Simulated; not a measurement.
# TaCuN2: a relaxation

The task: find the equilibrium cell of TaCuN2.

Computed with an electronic-structure code (DFT PBEsol, scalar-relativistic, plane waves, PAW, unless a step's input says otherwise).

## (1) The system as given

It takes space group R-3m (No. 166, trigonal). Conventional cell: a = 3.136 Å, b = 3.136 Å, c = 17.438 Å, α = 90.00°, β = 90.00°, γ = 120.00°. Around Ta (site symmetry -3m) lie 6 N at 1.99 Å. Cu (site symmetry -3m) has 2 N at 2.08 Å as nearest neighbours. Around N (site symmetry 3m) lie 3 Ta at 1.99 Å and 1 Cu at 2.08 Å.

As a file:

```cif
data_structure
_symmetry_space_group_name_H-M 'P 1'
_symmetry_Int_Tables_number 1
_cell_length_a 6.0881
_cell_length_b 6.0881
_cell_length_c 6.0881
_cell_angle_alpha 29.850
_cell_angle_beta 29.850
_cell_angle_gamma 29.850
_cell_volume 49.51
loop_
_atom_site_label
_atom_site_type_symbol
_atom_site_fract_x
_atom_site_fract_y
_atom_site_fract_z
_atom_site_occupancy
Ta1 Ta 0.50000 0.50000 0.50000 1
Cu1 Cu 0.00000 0.00000 0.00000 1
N1 N 0.11900 0.11900 0.11900 1
N2 N 0.88100 0.88100 0.88100 1
```

The structure comes from the Crystallography Open Database.

## (2) Quick check of gap, pressure and forces

Input file input.yaml:

```yaml
crystal:
  lattice:
    - [1.5680009383, 0.9052857638, 5.81267]
    - [-1.5680009383, 0.9052857638, 5.81267]
    - [0.0, -1.8105715276, 5.81267]
  atoms:
    - { symbol: Ta, position: [0.5, 0.5, 0.5] }
    - { symbol: Cu, position: [0.0, 0.0, 0.0], spin: 1.0 }
    - { symbol: "N", position: [0.119, 0.119, 0.119] }
    - { symbol: "N", position: [0.881, 0.881, 0.881] }
basis:
  ecutwfc: 420
kpoints:
  mp_grid: { grid: [6, 6, 6] }
hamiltonian:
  xc: pbesol
scf:
  occupations: { method: gaussian, width: 0.1 }
  lower_state_search: "off"
output:
  forces: true
  stress: true
  eigenvalues: true
  populations: true
magnetization:
  spin_polarized: true
```

Launch:

```
$ dft run input.yaml --threads 2 --pin off --max-ram 5120MiB --backend cpu --events-out ev --progress --plain --runs-dir out
```

What it wrote, shortened:

```text
[...]
SCF converged after 17 iterations
Magnetization: 0.0000 μB (21.0000 up, 21.0000 down)
Absolute magnetization: 0.0000 μB (∫|ρ↑−ρ↓|, with the PAW one-centre terms)
Spin contamination: 0.0000 ħ² per cell (⟨S²⟩ above its minimum at these occupations)
Per-site moments (μB) at R_I (Å): [(-7.608548893491598e-7, 0.8218054302346836), (-3.8970604081822064e-8, 0.8559883158749998), (1.632978978644199e-6, 0.8218054302346836), (1.6329789787025764e-6, 0.8218054302346836)]
Free energy (F): -17153.127700 eV
[...]
E sigma→0 (E₀):  -17153.127700 eV
Fermi energy:    13.146390 eV
[...]
--- Forces (eV/Å), atoms counted from 1 ---
  atom   1  Ta     0.00000000     0.00000000    -0.00000000
  atom   2  Cu    -0.00000000     0.00000000     0.00000000
  atom   3  N     -0.00000000     0.00000000    -6.41941725
  atom   4  N      0.00000000     0.00000000     6.41941725
[...]
--- Stress (GPa, compression-positive) ---
       25.181217       0.000000       0.000000
        0.000000      25.181217       0.000000
        0.000000       0.000000       2.529517
  P = ⅓ Tr σ = 17.6307 GPa (176.307 kbar)
--- Band table (eV; the first three rows and the last of 64) ---
[... band rows left out ...]
[...]
--- Löwdin populations: 4 sites ---
  site symbol       q [e]    m [muB]
     0     Ta     11.6959    -0.0000
     1     Cu     18.4763    -0.0000
     2      N      5.8247     0.0000
     3      N      5.8247     0.0000
  spilling = 0.004247 (of n_electrons = 42.000000)
```

Wall time 5.2 s (2 threads of Arm Neoverse V1, shared host); peak memory 0.38 GiB.

Per atom:

```
atom  Löwdin electrons
 Ta1             11.70
 Cu2             18.48
  N3              5.82
  N4              5.82
```

The Löwdin counts miss 0.18 of the 42 electrons, which the atomic orbitals do not span, so they are no charges.

Read-out: pressure 17.6 GPa, largest force 6.42 eV/Å, gap on this mesh 0.90 eV. Stress or forces are large, so a loose relaxation on a coarse mesh comes first.

[end of part 1 of 3]
